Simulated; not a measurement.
**Ti3InC (Pm-3m): scan of one input key**

Wanted for Ti3InC (Pm-3m): a scan of one input key.

Program: an electronic-structure code, driven from Python. Level of theory: DFT r2SCAN, plane waves, PAW. These are calculated values, not measurements.

## (1) Starting point

The structure is cubic, space group Pm-3m (No. 221). The conventional cell has a = 4.236 Å, b = 4.236 Å, c = 4.236 Å, α = 90.00°, β = 90.00°, γ = 90.00°. Ti (site symmetry 4/mmm) has 2 C at 2.12 Å as nearest neighbours. Around In (site symmetry m-3m) lie 12 Ti at 2.99 Å. Around C (site symmetry m-3m) lie 6 Ti at 2.12 Å.

The script reads POSCAR:

```text
Ti3InC
1.0
   4.23556108    0.00000000    0.00000000
   0.00000000    4.23556108    0.00000000
   0.00000000    0.00000000    4.23556108
Ti In C
3 1 1
Direct
   0.50000000    0.50000000    0.00000000
   0.50000000    0.00000000    0.50000000
   0.00000000    0.50000000    0.50000000
   0.00000000    0.00000000    0.00000000
   0.50000000    0.50000000    0.50000000
```

## (2) Script

ti3inc_edit.py reads:

```python
"""Keys set on an Input object, for Ti3InC."""

import dft
from ase.io import read
import pandas as pd

atoms = read("POSCAR", format="vasp")
crystal = dft.Crystal.from_ase(atoms)

base = (
    crystal.calculation()
    .functional("r2SCAN")
    .basis(530)
    .kpoints(spacing=0.29)
    .occupations(dft.OccupationsMethod.GAUSSIAN, width=0.1)
    .band_table()
)
typed = base.input()
rows = []
for value in [0.0001, 1e-06, 1e-08]:
    edited = typed.set(dft.key.scf.convergence.dr2_threshold, value)
    summary = dft.Session.from_dict(edited).plan().execute().report
    rows.append((value, summary["free_energy_ev"], summary["n_iterations"], len(summary["eigenvalues_ev"][0]) if "eigenvalues_ev" in summary else 0))
print(pd.DataFrame(rows, columns=["threshold eV", "F eV", "iterations", "bands listed"]).round(4).to_string(index=False))
print(edited.to_yaml())
```

## (3) Launch

Command:

```sh
python ti3inc_edit.py
```

The program printed:

```text
 threshold eV       F eV  iterations  bands listed
       0.0001 -13379.883           6            32
       0.0000 -13379.883           6            32
       0.0000 -13379.883           8            32
crystal:
  lattice:
    - [4.23556108, 0.0, 0.0]
    - [0.0, 4.23556108, 0.0]
    - [0.0, 0.0, 4.23556108]
  atoms:
    - { symbol: Ti, position: [0.5, 0.5, 0.0] }
    - { symbol: Ti, position: [0.5, 0.0, 0.5] }
    - { symbol: Ti, position: [0.0, 0.5, 0.5] }
    - { symbol: In, position: [0.0, 0.0, 0.0] }
    - { symbol: C, position: [0.5, 0.5, 0.5] }
basis:
  ecutwfc: 530.0
kpoints:
  mp_grid:
    kspacing: 0.29
hamiltonian:
  xc: r2scan
scf:
  occupations:
    method: gaussian
    width: 0.1
  convergence:
    dr2_threshold: 1.0e-08
output:
  eigenvalues: true
```

It took 22 s on 1 thread of Arm Neoverse V1, shared host; peak memory 0.63 GiB.

## (4) The engine's runs

From the records of these 3 runs:

```
run  scf.convergence.dr2_threshold  energy from run 3 (meV/atom)  SCF cycles  CPU time (s)
  1                         0.0001                          0.00           6             7
  2                          1e-06                          0.00           6           6.5
  3                          1e-08                          0.00           8           6.5
```

Energies are free energies F = E - TS of the smeared occupations. 

## (5) Summary of results

| quantity | value |
| --- | --- |
| runs compared | 3 |
| last run but one, from the last | +0.00 meV/atom |
| within 5 meV/atom of the last run from | 0.0001 |

**Reading.** From scf.convergence.dr2_threshold 0.0001 on, the energy stays within 1 meV/atom of the last run. The structure comes from a database of computed cells and needn't be a stable or known phase.
